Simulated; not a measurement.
# GeHO (doublet): wave-function methods side by side at angle O2–Ge1–H3 = 180.0°, cc-pVDZ

Aim: climb from Hartree-Fock through coupled cluster and multireference methods for GeHO (doublet) at one geometry and basis, and see what each rung misses.

Program: an electronic-structure code, Gaussian basis. Level of theory: cc-pVDZ, core rule «outside noble gas», up to 15 orbitals frozen. These are calculated values, not measurements.

Plan: UHF; CCSD(T) on ROHF; CCSD(T) on UHF; BCCD(T) on ROHF; CISD; CCSDT(Q) on ROHF; CCSDT(Q) on UHF; CASSCF and MRCISD+Q, 3 electrons in 3 orbitals; CASSCF and NEVPT2, 3 electrons in 3 orbitals; CASSCF and MRCISD+Q, 11 electrons in 9 orbitals; CASSCF and NEVPT2, 11 electrons in 9 orbitals.

23 further runs of the same task are left out: 10 for a known fault of the program, 9 that didn't finish, 4 set aside as unsound or not needed.

## 1. The system

The geometry derives from a PBE0/def2-TZVP stationary point (not a proven minimum). One angle is set to the value named; bond lengths are kept. No spin-orbit coupling is included. The filled d shell of Ge may be among the frozen orbitals whatever the setting's name suggests; the logs give the count.

3 atoms, charge 0, spin multiplicity 2.

Atoms are counted from 1 here; the program's logs count them from 0.

Bond lengths: Ge1–O2 1.651 Å, Ge1–H3 1.599 Å. Angles: O2–Ge1–H3 180.0°.

In the tables R marks a restricted open-shell determinant and U an unrestricted one; 'pair' is the active space of 3 electrons in 3 orbitals; 'valence' is the active space of 11 electrons in 9 orbitals; energies count from the table's Hartree-Fock row.

## 2. UHF

in.yaml

```yaml
crystal:
  periodic: [false, false, false]
  atoms:
    - {symbol: Ge, position_ang: [0.000000, 0.000000, -0.017513]}
    - {symbol: O, position_ang: [0.000000, 0.000000, 1.633899]}
    - {symbol: H, position_ang: [0.000000, 0.000000, -1.616387]}
basis:
  gaussian: {orbitals: cc-pVDZ}
magnetization: {spin_polarized: true, initial_magnetization: 1}
hamiltonian: {xc: hf}
output: {orbitals: {seedname: orbitals}}
```

Launch:

```sh
$ dft run in.yaml --threads 1 --pin off --events-out ev --progress --plain --max-ram 2393MiB
```

The program printed:

```text
Functional definition: HF
  name "HF"
  cite "Fock, Z. Phys. 61, 126 (1930) doi:10.1007/BF01340294"
  parent pbe
  exchange = exact_x
  correlation = 0
502 factors; integrals over basis functions are off by at most 1.1e-3 eV
mean field evaluation 1: about -58516.3276 eV, gradient 3.3e1 eV
mean field evaluation 2: about -58516.3319 eV, gradient 3.3e1 eV
mean field evaluation 4: about -58521.6307 eV, gradient 2.5e0 eV
mean field evaluation 8: about -58521.7207 eV, gradient 3.7e-1 eV
mean field evaluation 16: about -58521.8395 eV, gradient 2.9e-2 eV
mean field evaluation 32: about -58520.3334 eV, gradient 1.2e1 eV
mean field evaluation 64: about -58521.8395 eV, gradient 1.5e-3 eV
mean field evaluation 96: about -58521.7812 eV, gradient 5.5e-1 eV
mean field evaluation 128: about -58518.2033 eV, gradient 1.9e1 eV
mean field evaluation 160: about -58521.8823 eV, gradient 6.1e-1 eV
mean field evaluation 192: about -58518.4750 eV, gradient 6.0e0 eV
mean field evaluation 224: about -58521.4820 eV, gradient 2.2e-1 eV
mean field evaluation 256: about -58519.7169 eV, gradient 3.4e0 eV
mean field evaluation 288: about -58520.1060 eV, gradient 6.2e0 eV
mean field evaluation 320: about -58521.6893 eV, gradient 8.8e-1 eV
mean field evaluation 352: about -58521.6320 eV, gradient 7.6e-1 eV
mean field -58521.90398095 eV, -2150.6403037286 hartree, gradient 8.7e-6 eV, S^2 1.322355; 9 other end points of the search recorded, 0 dependent functions left out
reference -58521.90398095 eV, -2150.6403037286 hartree; 21, 20 occupied and 25, 26 virtual orbitals, 502 factors
Total energy: -58521.90398095 eV, -2150.6403037286 hartree
```

Wall time 6.5 s (1 thread of Intel Xeon Platinum 8259CL at 2.50GHz, shared host).

From the report: ⟨S²⟩ of the determinant 1.322 (pure doublet: 0.75). The determinant is far from a pure spin state, so its energy mixes those of several spin states (harmless only where they are near-degenerate, as at dissociation).

## 3. CCSD(T) on ROHF

Changes to in.yaml since step 2:

```diff
@@ -8,4 +8,3 @@
   gaussian: {orbitals: cc-pVDZ}
-magnetization: {spin_polarized: true, initial_magnetization: 1}
-hamiltonian: {xc: hf}
-output: {orbitals: {seedname: orbitals}}
+magnetization: {spin_polarized: false, initial_magnetization: 1}
+correlation: {method: ccsd_t, electrons: outside_noble_gas}
```

Launched as before.

The program printed, cut to the lines that bear on the results:

```text
Functional definition: HF
  name "HF"
  cite "Fock, Z. Phys. 61, 126 (1930) doi:10.1007/BF01340294"
  parent pbe
[...]
502 factors; integrals over basis functions are off by at most 1.1e-3 eV
[...]
mean field -58521.53996043 eV, -2150.6269262214 hartree, gradient 3.9e-6 eV, S^2 0.750000; 11 other end points of the search recorded, 0 dependent functions left out
[...]
determinant -58521.53996043 eV, -2150.6269262214 hartree, with singles and doubles -58529.67057473 eV, -2150.9257207856 hartree
determinant -58521.51003382 eV, -2150.6258264388 hartree, with singles and doubles -58529.85853922 eV, -2150.9326283533 hartree
determinant -58521.50499313 eV, -2150.6256411968 hartree, with singles and doubles -58529.83452661 eV, -2150.9317459062 hartree
determinant -58521.36768617 eV, -2150.6205952591 hartree, with singles and doubles -58529.42703029 eV, -2150.9167706926 hartree
[...]
determinant -58521.51003382 eV, -2150.6258264388 hartree, with singles and doubles -58529.85816218 eV, -2150.9326144973 hartree
determinant -58521.50499313 eV, -2150.6256411968 hartree, with singles and doubles -58529.85726725 eV, -2150.9325816092 hartree
determinant -58521.36768617 eV, -2150.6205952591 hartree, with singles and doubles -58529.42816580 eV, -2150.9168124218 hartree
unrestricted determinant -58521.90398095 eV, -2150.6403037286 hartree, S^2 1.3224
15 core orbitals not correlated: weight in the atoms' cores, before any rotation towards them, 0.990 or more for the frozen orbitals, at most 0.009 for the correlated occupied ones
reference -58521.51003382 eV, -2150.6258264388 hartree; 6, 5 occupied and 25, 26 virtual orbitals, 502 factors
second order -8.32118342 eV of doubles, -0.10735624 eV of singles
cycle   1  -8.34813152 eV  change   -3.2e-6 eV  update   3.2e-6
perturbative correction -0.45559666 eV, -0.0167428683 hartree
Total energy: -58530.31376200 eV, -2150.9493574818 hartree
```

Wall time 18 s (1 thread of Intel Xeon Platinum 8259CL at 2.50GHz, shared host).

From the report: correlation -8.8037 eV; T1 0.044; largest double amplitude 0.09.

## 4. CCSD(T) on UHF

Changes to in.yaml since step 3:

```diff
@@ -8,3 +8,3 @@
   gaussian: {orbitals: cc-pVDZ}
-magnetization: {spin_polarized: false, initial_magnetization: 1}
+magnetization: {spin_polarized: true, initial_magnetization: 1}
 correlation: {method: ccsd_t, electrons: outside_noble_gas}
```

Same command.

The program printed, cut to the lines that bear on the results:

```text
Functional definition: HF
  name "HF"
  cite "Fock, Z. Phys. 61, 126 (1930) doi:10.1007/BF01340294"
  parent pbe
[...]
502 factors; integrals over basis functions are off by at most 1.1e-3 eV
[...]
mean field -58521.90398095 eV, -2150.6403037286 hartree, gradient 2.5e-6 eV, S^2 1.322355; 24 other end points of the search recorded, 0 dependent functions left out
determinant -58521.90398095 eV, -2150.6403037286 hartree, with singles and doubles -58529.82040609 eV, -2150.9312269865 hartree
determinant -58521.83954726 eV, -2150.6379358343 hartree, with singles and doubles -58529.85380165 eV, -2150.9324542510 hartree
determinant -58521.51496203 eV, -2150.6260075471 hartree, with singles and doubles -58529.42808078 eV, -2150.9168092975 hartree
determinant -58519.86131316 eV, -2150.5652370721 hartree, with singles and doubles -58525.96425174 eV, -2150.7895159279 hartree
[...]
determinant -58521.90398095 eV, -2150.6403037286 hartree, with singles and doubles -58529.87791958 eV, -2150.9333405684 hartree
determinant -58521.83954726 eV, -2150.6379358343 hartree, with singles and doubles -58529.86090988 eV, -2150.9327154735 hartree
determinant -58521.51496203 eV, -2150.6260075471 hartree, with singles and doubles -58529.43500124 eV, -2150.9170636197 hartree
15 core orbitals not correlated: weight in the atoms' cores, before any rotation towards them, 0.985 or more for the frozen orbitals, at most 0.013 for the correlated occupied ones
reference -58521.83954726 eV, -2150.6379358343 hartree; 6, 5 occupied and 25, 26 virtual orbitals, 502 factors
second order -7.49597617 eV of doubles, -0.00000000 eV of singles
cycle   1  -8.02136350 eV  change   -8.8e-7 eV  update   1.8e-6
perturbative correction -0.36739733 eV, -0.0135016029 hartree
WARN: the results are in doubt because among natural orbitals full CI differs from the method by -0.100 eV
Total energy: -58530.22830809 eV, -2150.9462171086 hartree
In doubt: among natural orbitals full CI differs from the method by -0.100 eV
```

Run time: 42 s. Hardware: 1 thread of Intel Xeon Platinum 8259CL at 2.50GHz, shared host.

From the report: ⟨S²⟩ of the determinant 1.164 (pure doublet: 0.75); correlation -8.3888 eV; T1 0.067; largest double amplitude 0.09. The program marks this result as in doubt; its last lines say why.

## 5. BCCD(T) on ROHF

Changes to in.yaml since step 4:

```diff
@@ -8,3 +8,3 @@
   gaussian: {orbitals: cc-pVDZ}
-magnetization: {spin_polarized: true, initial_magnetization: 1}
-correlation: {method: ccsd_t, electrons: outside_noble_gas}
+magnetization: {spin_polarized: false, initial_magnetization: 1}
+correlation: {method: bccd_t, electrons: outside_noble_gas}
```

The command is unchanged.

The program printed, cut to the lines that bear on the results:

```text
Functional definition: HF
  name "HF"
  cite "Fock, Z. Phys. 61, 126 (1930) doi:10.1007/BF01340294"
  parent pbe
[...]
502 factors; integrals over basis functions are off by at most 1.1e-3 eV
[...]
mean field -58521.53996043 eV, -2150.6269262214 hartree, gradient 3.9e-6 eV, S^2 0.750000; 11 other end points of the search recorded, 0 dependent functions left out
[...]
determinant -58521.53996043 eV, -2150.6269262214 hartree, with singles and doubles -58529.67057473 eV, -2150.9257207856 hartree
determinant -58521.51003382 eV, -2150.6258264388 hartree, with singles and doubles -58529.85853922 eV, -2150.9326283533 hartree
determinant -58521.50499313 eV, -2150.6256411968 hartree, with singles and doubles -58529.83452661 eV, -2150.9317459062 hartree
determinant -58521.36768617 eV, -2150.6205952591 hartree, with singles and doubles -58529.42703029 eV, -2150.9167706926 hartree
[...]
determinant -58521.51003382 eV, -2150.6258264388 hartree, with singles and doubles -58529.85816218 eV, -2150.9326144973 hartree
determinant -58521.50499313 eV, -2150.6256411968 hartree, with singles and doubles -58529.85726725 eV, -2150.9325816092 hartree
determinant -58521.36768617 eV, -2150.6205952591 hartree, with singles and doubles -58529.42816580 eV, -2150.9168124218 hartree
unrestricted determinant -58521.90398095 eV, -2150.6403037286 hartree, S^2 1.3224
15 core orbitals not correlated: weight in the atoms' cores, before any rotation towards them, 0.990 or more for the frozen orbitals, at most 0.009 for the correlated occupied ones
reference -58521.51003382 eV, -2150.6258264388 hartree; 6, 5 occupied and 25, 26 virtual orbitals, 502 factors
second order -8.32118342 eV of doubles, -0.10735624 eV of singles
cycle   1  -8.19077543 eV  change    1.6e-1 eV  update   6.1e-2
[...]
cycle  12  -8.26987803 eV  change   -7.2e-6 eV  update   9.7e-6
perturbative correction -0.53566615 eV, -0.0196853680 hartree
Total energy: -58530.31557801 eV, -2150.9494242190 hartree
```

Run time: 20 s. Hardware: 1 thread of Intel Xeon Platinum 8259CL at 2.50GHz, shared host.

From the report: correlation -8.8055 eV; largest double amplitude 0.09.

## 6. CISD

Changes to in.yaml since step 5:

```diff
@@ -9,2 +9,2 @@
 magnetization: {spin_polarized: false, initial_magnetization: 1}
-correlation: {method: bccd_t, electrons: outside_noble_gas}
+correlation: {active_space: {ras: {orbitals: [5, 1, 25], electrons: 11, max_holes: 2, max_particles: 2}, fixed_orbitals: true}}
```

The command is unchanged.

The program printed:

```text
Functional definition: HF
  name "HF"
  cite "Fock, Z. Phys. 61, 126 (1930) doi:10.1007/BF01340294"
  parent pbe
  exchange = exact_x
  correlation = 0
502 factors; integrals over basis functions are off by at most 1.1e-3 eV
mean field evaluation 1: about -58516.1624 eV, gradient 4.6e1 eV
mean field evaluation 2: about -58516.1667 eV, gradient 4.6e1 eV
mean field evaluation 4: about -58521.4287 eV, gradient 3.9e0 eV
mean field evaluation 8: about -58521.5078 eV, gradient 2.5e-1 eV
mean field evaluation 16: about -58518.0493 eV, gradient 2.9e-1 eV
mean field evaluation 32: about -58521.3677 eV, gradient 1.7e-2 eV
mean field evaluation 64: about -58521.5398 eV, gradient 9.4e-2 eV
mean field evaluation 96: about -58521.5396 eV, gradient 9.4e-2 eV
mean field -58521.53996043 eV, -2150.6269262214 hartree, gradient 3.9e-6 eV, S^2 0.750000; 10 other end points of the search recorded, 0 dependent functions left out
reference -58521.53996043 eV, -2150.6269262214 hartree; 21, 20 occupied and 25, 26 virtual orbitals, 502 factors
state -58528.96445256 eV, -2150.8997712746 hartree
Total energy: -58528.96445256 eV, -2150.8997712746 hartree
```

Run time: 4.9 s. Hardware: 1 thread of Intel Xeon Platinum 8259CL at 2.50GHz, shared host.

From the report: 21,528 determinants.

## 7. CCSDT(Q) on ROHF

Changes to in.yaml since step 6:

```diff
@@ -9,2 +9,2 @@
 magnetization: {spin_polarized: false, initial_magnetization: 1}
-correlation: {active_space: {ras: {orbitals: [5, 1, 25], electrons: 11, max_holes: 2, max_particles: 2}, fixed_orbitals: true}}
+correlation: {method: ccsdt_q, electrons: outside_noble_gas}
```

Launched as before.

The program printed, cut to the lines that bear on the results:

```text
Functional definition: HF
  name "HF"
  cite "Fock, Z. Phys. 61, 126 (1930) doi:10.1007/BF01340294"
  parent pbe
[...]
843 factors; integrals over basis functions are off by at most 1.1e-7 eV
[...]
mean field -58521.54015341 eV, -2150.6269333133 hartree, gradient 5.6e-6 eV, S^2 0.750000; 12 other end points of the search recorded, 0 dependent functions left out
[...]
determinant -58521.54015341 eV, -2150.6269333133 hartree, with singles and doubles -58529.67076744 eV, -2150.9257278677 hartree
determinant -58521.51022759 eV, -2150.6258335596 hartree, with singles and doubles -58529.85872997 eV, -2150.9326353633 hartree
determinant -58521.50518688 eV, -2150.6256483169 hartree, with singles and doubles -58529.83471712 eV, -2150.9317529071 hartree
determinant -58521.36787748 eV, -2150.6206022894 hartree, with singles and doubles -58529.42722235 eV, -2150.9167777507 hartree
[...]
determinant -58521.51022759 eV, -2150.6258335596 hartree, with singles and doubles -58529.85835420 eV, -2150.9326215541 hartree
determinant -58521.50518688 eV, -2150.6256483169 hartree, with singles and doubles -58529.85745797 eV, -2150.9325886181 hartree
determinant -58521.36787748 eV, -2150.6206022894 hartree, with singles and doubles -58529.42835823 eV, -2150.9168194934 hartree
unrestricted determinant -58521.90417117 eV, -2150.6403107190 hartree, S^2 1.3224
15 core orbitals not correlated: weight in the atoms' cores, before any rotation towards them, 0.990 or more for the frozen orbitals, at most 0.009 for the correlated occupied ones
reference -58521.51022759 eV, -2150.6258335596 hartree; 6, 5 occupied and 25, 26 virtual orbitals, 843 factors
second order -8.32118816 eV of doubles, -0.10735640 eV of singles
cycle   1  -7.59608149 eV  change    8.4e-1 eV  update   2.3e-1
[...]
cycle  22  -8.82428023 eV  change   -9.7e-7 eV  update   5.9e-7
perturbative correction -0.02936329 eV, -0.0010790810 hartree
Total energy: -58530.36387111 eV, -2150.9511989579 hartree
```

Run time: 37 s. Hardware: 1 thread of Intel Xeon Platinum 8259CL at 2.50GHz, shared host; peak memory 0.26 GiB.

From the report: correlation -8.8536 eV; T1 0.044; largest double amplitude 0.11.

## 8. CCSDT(Q) on UHF

Changes to in.yaml since step 7:

```diff
@@ -8,3 +8,3 @@
   gaussian: {orbitals: cc-pVDZ}
-magnetization: {spin_polarized: false, initial_magnetization: 1}
+magnetization: {spin_polarized: true, initial_magnetization: 1}
 correlation: {method: ccsdt_q, electrons: outside_noble_gas}
```

Same command.

The program printed, cut to the lines that bear on the results:

```text
Functional definition: HF
  name "HF"
  cite "Fock, Z. Phys. 61, 126 (1930) doi:10.1007/BF01340294"
  parent pbe
[...]
843 factors; integrals over basis functions are off by at most 1.1e-7 eV
[...]
mean field -58521.90417117 eV, -2150.6403107190 hartree, gradient 3.0e-6 eV, S^2 1.322353; 25 other end points of the search recorded, 0 dependent functions left out
determinant -58521.90417117 eV, -2150.6403107190 hartree, with singles and doubles -58529.82059771 eV, -2150.9312340285 hartree
determinant -58521.83973824 eV, -2150.6379428527 hartree, with singles and doubles -58529.85399386 eV, -2150.9324613146 hartree
determinant -58521.51515299 eV, -2150.6260145649 hartree, with singles and doubles -58529.42827406 eV, -2150.9168164004 hartree
determinant -58519.86151340 eV, -2150.5652444308 hartree, with singles and doubles -58525.96445797 eV, -2150.7895235068 hartree
[...]
determinant -58521.90417117 eV, -2150.6403107190 hartree, with singles and doubles -58529.87811135 eV, -2150.9333476159 hartree
determinant -58521.83973824 eV, -2150.6379428527 hartree, with singles and doubles -58529.86110173 eV, -2150.9327225238 hartree
determinant -58521.51515299 eV, -2150.6260145649 hartree, with singles and doubles -58529.43519358 eV, -2150.9170706881 hartree
[...]
15 core orbitals not correlated: weight in the atoms' cores, before any rotation towards them, 0.985 or more for the frozen orbitals, at most 0.013 for the correlated occupied ones
reference -58521.83973824 eV, -2150.6379428527 hartree; 6, 5 occupied and 25, 26 virtual orbitals, 843 factors
second order -7.49599547 eV of doubles, -0.00000000 eV of singles
cycle   1  -7.21148748 eV  change    2.8e-1 eV  update   1.5e-1
[...]
cycle  26  -8.49853811 eV  change   -7.1e-7 eV  update   2.6e-7
perturbative correction -0.08404539 eV, -0.0030886110 hartree
Total energy: -58530.42232174 eV, -2150.9533469786 hartree
```

Wall time 63 s (1 thread of Intel Xeon Platinum 8259CL at 2.50GHz, shared host).

From the report: ⟨S²⟩ of the determinant 1.164 (pure doublet: 0.75); correlation -8.5826 eV; T1 0.079; largest double amplitude 0.12.

## 9. CASSCF and MRCISD+Q, 3 electrons in 3 orbitals

Changes to in.yaml since step 8:

```diff
@@ -8,3 +8,3 @@
   gaussian: {orbitals: cc-pVDZ}
-magnetization: {spin_polarized: true, initial_magnetization: 1}
-correlation: {method: ccsdt_q, electrons: outside_noble_gas}
+magnetization: {spin_polarized: false, initial_magnetization: 1}
+correlation: {method: fic_mrcisd_q, electrons: outside_noble_gas, active_space: {window: {electrons: 3, orbitals: 3}}}
```

Same command.

The program printed, cut to the lines that bear on the results:

```text
Functional definition: HF
  name "HF"
  cite "Fock, Z. Phys. 61, 126 (1930) doi:10.1007/BF01340294"
  parent pbe
[...]
502 factors; integrals over basis functions are off by at most 1.1e-3 eV
[...]
mean field -58521.53996043 eV, -2150.6269262214 hartree, gradient 3.9e-6 eV, S^2 0.750000; 10 other end points of the search recorded, 0 dependent functions left out
reference -58521.51003382 eV, -2150.6258264388 hartree; 21, 20 occupied and 25, 26 virtual orbitals, 502 factors
state -58522.42893831 eV, -2150.6595955558 hartree
contracted CI cycle   1: correlation 0.00000000 eV, 0.0000000000 hartree, residual 2.57e1 eV
contracted CI cycle   2: correlation -6.22126154 eV, -0.2286271448 hartree, residual 5.46e0 eV
contracted CI cycle   3: correlation -6.65241827 eV, -0.2444718623 hartree, residual 1.74e0 eV
contracted CI cycle   4: correlation -6.70414671 eV, -0.2463728474 hartree, residual 6.06e-1 eV
contracted CI cycle   5: correlation -6.71162799 eV, -0.2466477793 hartree, residual 2.52e-1 eV
contracted CI cycle   6: correlation -6.71273376 eV, -0.2466884158 hartree, residual 9.51e-2 eV
contracted CI cycle   7: correlation -6.71290151 eV, -0.2466945803 hartree, residual 3.72e-2 eV
contracted CI cycle   8: correlation -6.71293042 eV, -0.2466956428 hartree, residual 1.64e-2 eV
contracted CI cycle   9: correlation -6.71293603 eV, -0.2466958491 hartree, residual 7.95e-3 eV
contracted CI cycle  10: correlation -6.71293718 eV, -0.2466958912 hartree, residual 3.48e-3 eV
contracted CI cycle  11: correlation -6.71293739 eV, -0.2466958987 hartree, residual 1.33e-3 eV
contracted CI cycle  12: correlation -6.71293742 eV, -0.2466958999 hartree, residual 5.16e-4 eV
state -58522.42893831 eV, -2150.6595955558 hartree; corrected -58529.89437460 eV, -2150.9339452794 hartree
Total energy: -58529.89437460 eV, -2150.9339452794 hartree
```

It took 12 s on 1 thread of Intel Xeon Platinum 8259CL at 2.50GHz, shared host.

From the report: 9 determinants; active occupations 1.90, 1.00, 0.10.

## 10. CASSCF and NEVPT2, 3 electrons in 3 orbitals

Changes to in.yaml since step 9:

```diff
@@ -9,2 +9,2 @@
 magnetization: {spin_polarized: false, initial_magnetization: 1}
-correlation: {method: fic_mrcisd_q, electrons: outside_noble_gas, active_space: {window: {electrons: 3, orbitals: 3}}}
+correlation: {method: sc_nevpt2, electrons: outside_noble_gas, active_space: {window: {electrons: 3, orbitals: 3}}}
```

The command is unchanged.

The program printed, cut to the lines that bear on the results:

```text
Functional definition: HF
  name "HF"
  cite "Fock, Z. Phys. 61, 126 (1930) doi:10.1007/BF01340294"
  parent pbe
[...]
502 factors; integrals over basis functions are off by at most 1.1e-3 eV
[...]
mean field -58521.53996043 eV, -2150.6269262214 hartree, gradient 3.9e-6 eV, S^2 0.750000; 10 other end points of the search recorded, 0 dependent functions left out
reference -58521.51003382 eV, -2150.6258264388 hartree; 21, 20 occupied and 25, 26 virtual orbitals, 502 factors
state -58522.42893831 eV, -2150.6595955558 hartree
state -58522.42893831 eV, -2150.6595955558 hartree; corrected -58529.35716610 eV, -2150.9142032310 hartree
Total energy: -58529.35716610 eV, -2150.9142032310 hartree
```

Run time: 12 s. Hardware: 1 thread of Intel Xeon Platinum 8259CL at 2.50GHz, shared host.

From the report: 9 determinants; active occupations 1.90, 1.00, 0.10.

(Continued in part 2 of 2.)
